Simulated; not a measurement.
# C3H9InO2: one molecule under many settings, part 2 of 2

Gaussian basis; the settings change from run to run.

**6. r2SCAN/def2-SVPD**

This run has high accuracy, the search for lower states set to full.

The input, in.yaml:

```yaml
crystal:
  periodic: [false, false, false]
  atoms:
    - {symbol: C, position_ang: [-2.303888, -0.090207, 0.262688]}
    - {symbol: O, position_ang: [-1.287762, -1.052204, 0.236145]}
    - {symbol: In, position_ang: [0.655086, -0.721485, -0.019816]}
    - {symbol: C, position_ang: [2.073173, -2.298858, -0.065499]}
    - {symbol: O, position_ang: [1.171315, 1.185829, -0.229841]}
    - {symbol: C, position_ang: [0.313963, 2.291667, -0.198569]}
    - {symbol: H, position_ang: [-3.242638, -0.577940, 0.550911]}
    - {symbol: H, position_ang: [-2.466938, 0.378847, -0.717383]}
    - {symbol: H, position_ang: [-2.118248, 0.714719, 0.986436]}
    - {symbol: H, position_ang: [2.856419, -2.102445, 0.665889]}
    - {symbol: H, position_ang: [1.578271, -3.240814, 0.164128]}
    - {symbol: H, position_ang: [2.521607, -2.351265, -1.057350]}
    - {symbol: H, position_ang: [-0.527783, 2.206435, -0.898846]}
    - {symbol: H, position_ang: [-0.105608, 2.471933, 0.800788]}
    - {symbol: H, position_ang: [0.883022, 3.185787, -0.479680]}
basis:
  gaussian: {orbitals: def2-SVPD}
hamiltonian: {xc: {name: r2SCAN}}
accuracy: high
scf: {lower_state_search: full}
```

The run is started by

```sh
$ dft run in.yaml --threads 2 --pin off --events-out ev --progress --plain --max-ram 32768MiB --backend cpu
```

What it wrote (excerpt; [...] marks lines left out):

```text
Functional definition: r2SCAN
  name "r2SCAN"
  cite "Furness, Kaplan, Ning, Perdew & Sun, J. Phys. Chem. Lett. 11, 8208 (2020) doi:10.1021/acs.jpclett.0c02405"
  cite "Furness, Kaplan, Ning, Perdew & Sun, J. Phys. Chem. Lett. 11, 9248 (2020) doi:10.1021/acs.jpclett.0c03077"
  parent r2scan
[...]
4425 factors; integrals over basis functions are off by at most 3.1e-9 eV
[...]
mean field -12518.22935981 eV, -460.0364438125 hartree, gradient 3.4e-8 eV, S^2 0.000000; 1 other end points of the search recorded, 0 dependent functions left out
reference -12518.22936165 eV, -460.0364438799 hartree; 32, 32 occupied and 178, 178 virtual orbitals, 4425 factors
Total energy: -12518.22936165 eV, -460.0364438799 hartree
```

It took 33 s on 2 threads of AMD EPYC 7R13, shared host; peak memory 1.6 GiB.

**7. PBEsol/ANO-RCC-VTZP**

This run has atoms shaken by 0.08 Å.

The input, in.yaml:

```yaml
crystal:
  periodic: [false, false, false]
  atoms:
    - {symbol: C, position_ang: [-2.147826, -0.115292, 0.374297]}
    - {symbol: O, position_ang: [-1.341088, -0.988279, 0.327065]}
    - {symbol: In, position_ang: [0.563750, -0.664045, 0.002589]}
    - {symbol: C, position_ang: [2.036295, -2.168405, 0.087635]}
    - {symbol: O, position_ang: [1.134101, 1.222730, -0.189174]}
    - {symbol: C, position_ang: [0.286690, 2.206184, -0.183493]}
    - {symbol: H, position_ang: [-3.172314, -0.557334, 0.556070]}
    - {symbol: H, position_ang: [-2.388618, 0.430481, -0.522757]}
    - {symbol: H, position_ang: [-2.099408, 0.709779, 0.817694]}
    - {symbol: H, position_ang: [2.913554, -2.223486, 0.590381]}
    - {symbol: H, position_ang: [1.692634, -3.357171, 0.211549]}
    - {symbol: H, position_ang: [2.544891, -2.258161, -1.126805]}
    - {symbol: H, position_ang: [-0.643046, 2.203011, -0.818211]}
    - {symbol: H, position_ang: [-0.068008, 2.446893, 0.821414]}
    - {symbol: H, position_ang: [0.729823, 3.276877, -0.357234]}
basis:
  gaussian: {orbitals: ANO-RCC-VTZP}
hamiltonian: {xc: {name: PBEsol}}
output: {forces: true}
```

The run is started by

```sh
$ dft run in.yaml --threads 2 --pin off --events-out ev --progress --plain --max-ram 32768MiB --backend cuda --devices 0, --max-vram 18GiB
```

What it wrote (excerpt; [...] marks lines left out):

```text
Functional definition: PBEsol
  name "PBEsol"
  cite "Perdew et al., Phys. Rev. Lett. 100, 136406 (2008) doi:10.1103/PhysRevLett.100.136406"
  cite "Perdew, Burke & Ernzerhof, Phys. Rev. Lett. 77, 3865 (1996) doi:10.1103/PhysRevLett.77.3865"
  parent pbesol
[...]
2210 factors; their error is unknown
[...]
mean field -167259.97854844 eV, -6146.6908387698 hartree, gradient 4.2e-5 eV, S^2 0.000000; 0 other end points of the search recorded, 0 dependent functions left out
[...]
reference -167259.97866028 eV, -6146.6908428797 hartree; 46, 46 occupied and 298, 298 virtual orbitals, 2210 factors
Total energy: -167259.97866028 eV, -6146.6908428797 hartree
Relativity: scalar
Atom 0 at    -2.147826    -0.115292     0.374297 Å, force   -11.109498     1.697733    -3.683067 eV/Å
Atom 1 at    -1.341088    -0.988279     0.327065 Å, force     9.203466    -8.989800    -0.155319 eV/Å
[...]
Atom 5 at     0.286690     2.206184    -0.183493 Å, force    -2.556729     5.336765     0.398094 eV/Å
Atom 6 at    -3.172314    -0.557334     0.556070 Å, force    -0.096039     0.388967     0.472934 eV/Å
Atom 7 at    -2.388618     0.430481    -0.522757 Å, force    -0.349105     0.172393    -2.566423 eV/Å
Atom 8 at    -2.099408     0.709779     0.817694 Å, force     1.287814     6.885076     5.947568 eV/Å
Atom 9 at     2.913554    -2.223486     0.590381 Å, force     2.897912     0.860089     2.301119 eV/Å
Atom 10 at     1.692634    -3.357171     0.211549 Å, force     0.096785     2.960540    -0.324740 eV/Å
Atom 11 at     2.544891    -2.258161    -1.126805 Å, force    -1.575954     0.406957     3.030025 eV/Å
Atom 12 at    -0.643046     2.203011    -0.818211 Å, force     0.486992    -0.397988    -0.075343 eV/Å
Atom 13 at    -0.068008     2.446893     0.821414 Å, force    -0.684824    -0.195545     0.842298 eV/Å
Atom 14 at     0.729823     3.276877    -0.357234 Å, force     0.087780    -1.405734    -0.530062 eV/Å
Dipole moment:     0.204633    -0.247617    -0.046264 e Å
```

Run time: 9 s. Hardware: 1 × H100 (card shared with other runs) with 2 threads of AMD EPYC 7R13, shared host; peak host memory 1.1 GiB.

Largest force 12.866 eV/Å, dipole 1.56 D.

**8. revPBE0/def2-mTZVPP**

This run has multiplicity 3, restricted open-shell orbitals, D3(BJ) with three-body dispersion, relativity set to none.

The input, in.yaml:

```yaml
crystal:
  periodic: [false, false, false]
  atoms:
    - {symbol: C, position_ang: [-2.303888, -0.090207, 0.262688]}
    - {symbol: O, position_ang: [-1.287762, -1.052204, 0.236145]}
    - {symbol: In, position_ang: [0.655086, -0.721485, -0.019816]}
    - {symbol: C, position_ang: [2.073173, -2.298858, -0.065499]}
    - {symbol: O, position_ang: [1.171315, 1.185829, -0.229841]}
    - {symbol: C, position_ang: [0.313963, 2.291667, -0.198569]}
    - {symbol: H, position_ang: [-3.242638, -0.577940, 0.550911]}
    - {symbol: H, position_ang: [-2.466938, 0.378847, -0.717383]}
    - {symbol: H, position_ang: [-2.118248, 0.714719, 0.986436]}
    - {symbol: H, position_ang: [2.856419, -2.102445, 0.665889]}
    - {symbol: H, position_ang: [1.578271, -3.240814, 0.164128]}
    - {symbol: H, position_ang: [2.521607, -2.351265, -1.057350]}
    - {symbol: H, position_ang: [-0.527783, 2.206435, -0.898846]}
    - {symbol: H, position_ang: [-0.105608, 2.471933, 0.800788]}
    - {symbol: H, position_ang: [0.883022, 3.185787, -0.479680]}
basis:
  gaussian: {orbitals: def2-mTZVPP}
magnetization: {spin_polarized: false, initial_magnetization: 2}
hamiltonian: {xc: {name: revPBE0}, dispersion: d3bjatm, pseudopotentials: {relativity: none}}
output: {forces: true}
```

The run is started by

```sh
$ dft run in.yaml --threads 2 --pin off --events-out ev --progress --plain --max-ram 32768MiB --backend cpu
```

What it wrote (excerpt; [...] marks lines left out):

```text
Functional definition: revPBE0
  name "revPBE0"
  cite "Zhang & Yang, Phys. Rev. Lett. 80, 890 (1998) doi:10.1103/PhysRevLett.80.890"
  cite "Adamo & Barone, J. Chem. Phys. 110, 6158 (1999) doi:10.1063/1.478522"
  cite "Perdew, Burke & Ernzerhof, Phys. Rev. Lett. 77, 3865 (1996) doi:10.1103/PhysRevLett.77.3865"
[...]
1830 factors; integrals over basis functions are off by at most 1.3e-3 eV
[...]
mean field -12521.17715483 eV, -460.1447732815 hartree, gradient 3.3e-8 eV, S^2 2.000000; 8 other end points of the search recorded, 0 dependent functions left out
[...]
reference -12521.17720683 eV, -460.1447751924 hartree; 33, 31 occupied and 153, 155 virtual orbitals, 1830 factors
Total energy: -12521.76271770 eV, -460.1662923199 hartree
Atom 0 at    -2.303888    -0.090207     0.262688 Å, force     0.125587    -0.036428    -0.311424 eV/Å
[...]
Atom 5 at     0.313963     2.291667    -0.198569 Å, force     0.021334    -0.145653     0.266888 eV/Å
Atom 6 at    -3.242638    -0.577940     0.550911 Å, force    -0.072443    -0.111399     0.097390 eV/Å
Atom 7 at    -2.466938     0.378847    -0.717383 Å, force     0.018196    -0.166649    -0.085136 eV/Å
Atom 8 at    -2.118248     0.714719     0.986436 Å, force     0.111381    -0.150390     0.231107 eV/Å
Atom 9 at     2.856419    -2.102445     0.665889 Å, force     0.142407    -0.056977     0.112390 eV/Å
Atom 10 at     1.578271    -3.240814     0.164128 Å, force     0.016073    -0.188912     0.030796 eV/Å
Atom 11 at     2.521607    -2.351265    -1.057350 Å, force     0.102111    -0.091934    -0.136880 eV/Å
Atom 12 at    -0.527783     2.206435    -0.898846 Å, force     0.133349    -0.115247    -0.231998 eV/Å
Atom 13 at    -0.105608     2.471933     0.800788 Å, force     0.174159    -0.034585     0.084483 eV/Å
Atom 14 at     0.883022     3.185787    -0.479680 Å, force     0.116661     0.065831    -0.086266 eV/Å
Dipole moment:    -0.455918     0.504853     0.007100 e Å
```

Wall time 72 s (2 threads of AMD EPYC 7R13, shared host); peak memory 0.9 GiB.

Largest force 3.502 eV/Å, dipole 3.27 D.

**9. SVWN5/def2-TZVPP**

Options: charge +1, multiplicity 2, atoms shaken by 0.03 Å, the search for lower states set to full.

The input, in.yaml:

```yaml
crystal:
  periodic: [false, false, false]
  atoms:
    - {symbol: C, position_ang: [-2.286194, -0.033264, 0.274980]}
    - {symbol: O, position_ang: [-1.308228, -1.056312, 0.209260]}
    - {symbol: In, position_ang: [0.658795, -0.713038, -0.000980]}
    - {symbol: C, position_ang: [2.086251, -2.292009, -0.144420]}
    - {symbol: O, position_ang: [1.167583, 1.195479, -0.248048]}
    - {symbol: C, position_ang: [0.266188, 2.329054, -0.233057]}
    - {symbol: H, position_ang: [-3.266992, -0.566028, 0.594230]}
    - {symbol: H, position_ang: [-2.414006, 0.304176, -0.668819]}
    - {symbol: H, position_ang: [-2.189842, 0.763257, 0.991223]}
    - {symbol: H, position_ang: [2.844594, -2.076733, 0.690096]}
    - {symbol: H, position_ang: [1.558120, -3.227810, 0.132965]}
    - {symbol: H, position_ang: [2.512799, -2.344916, -1.076404]}
    - {symbol: H, position_ang: [-0.512951, 2.209794, -0.871887]}
    - {symbol: H, position_ang: [-0.183011, 2.498272, 0.760591]}
    - {symbol: H, position_ang: [0.904118, 3.241861, -0.468018]}
basis:
  gaussian: {orbitals: def2-TZVPP}
total_charge: 1
magnetization: {spin_polarized: true, initial_magnetization: 1}
hamiltonian: {xc: {name: SVWN5}}
scf: {lower_state_search: full}
```

The run is started by

```sh
$ dft run in.yaml --threads 2 --pin off --events-out ev --progress --plain --max-ram 32768MiB --backend cuda --devices 0, --max-vram 18GiB
```

What it wrote (excerpt; [...] marks lines left out):

```text
Functional definition: SVWN5
  name "SVWN5"
  cite "Dirac, Proc. Camb. Phil. Soc. 26, 376 (1930) doi:10.1017/S0305004100016108"
  cite "Slater, Phys. Rev. 81, 385 (1951) doi:10.1103/PhysRev.81.385"
  cite "Vosko, Wilk & Nusair, Can. J. Phys. 58, 1200 (1980) doi:10.1139/p80-159"
[...]
1761 factors; their error is unknown
[...]
mean field -12451.04528465 eV, -457.5674745891 hartree, gradient 3.3e-6 eV, S^2 0.754092; 14 other end points of the search recorded, 0 dependent functions left out
reference -12451.04533562 eV, -457.5674764625 hartree; 32, 31 occupied and 299, 300 virtual orbitals, 1761 factors
Total energy: -12451.04533562 eV, -457.5674764625 hartree
```

Run time: 36 s. Hardware: 1 × H100 (card shared with other runs) with 2 threads of AMD EPYC 7R13, shared host; peak host memory 0.93 GiB.

⟨S²⟩ 0.754.

**10. The runs in one table**

| level | charge | multiplicity | geometry | functions | energy (eV) | time |
| --- | --- | --- | --- | --- | --- | --- |
| B97/def2-TZVPD | 0 | 1 | scaled | 328 | -12523.722 | 7 s |
| B2PLYP/def2-TZVPD | 0 | 1 | scaled | 328 | -12513.411 | 7 s |
| CCSD/def2-TZVP | 0 | 1 | shaken | 259 | -12493.446 | 8 s |
| r2SCAN/def2-TZVP | 1 | 2 | relaxed | 259 | -12518.047 | 2.7 min |
| r2SCAN/def2-SVPD | 0 | 1 | relaxed | 210 | -12518.229 | 33 s |
| PBEsol/ANO-RCC-VTZP | 0 | 1 | shaken | 344 | -167259.979 | 9 s |
| revPBE0/def2-mTZVPP | 0 | 3 | relaxed | 186 | -12521.763 | 72 s |
| SVWN5/def2-TZVPP | 1 | 2 | shaken | 331 | -12451.045 | 36 s |

**11. Outcome**

The summary covers parts 1 to 2.

```
quantity                      value
    runs                          8
quickest     B2PLYP/def2-TZVPD, 7 s
 slowest  r2SCAN/def2-TZVP, 2.7 min
```

**Reading.** The runs differ in state or geometry as well as level, so their energies can't be set against each other. Run time spans a factor of 23, from B2PLYP/def2-TZVPD to r2SCAN/def2-TZVP. The jobs differ in tasks and options as well as level.
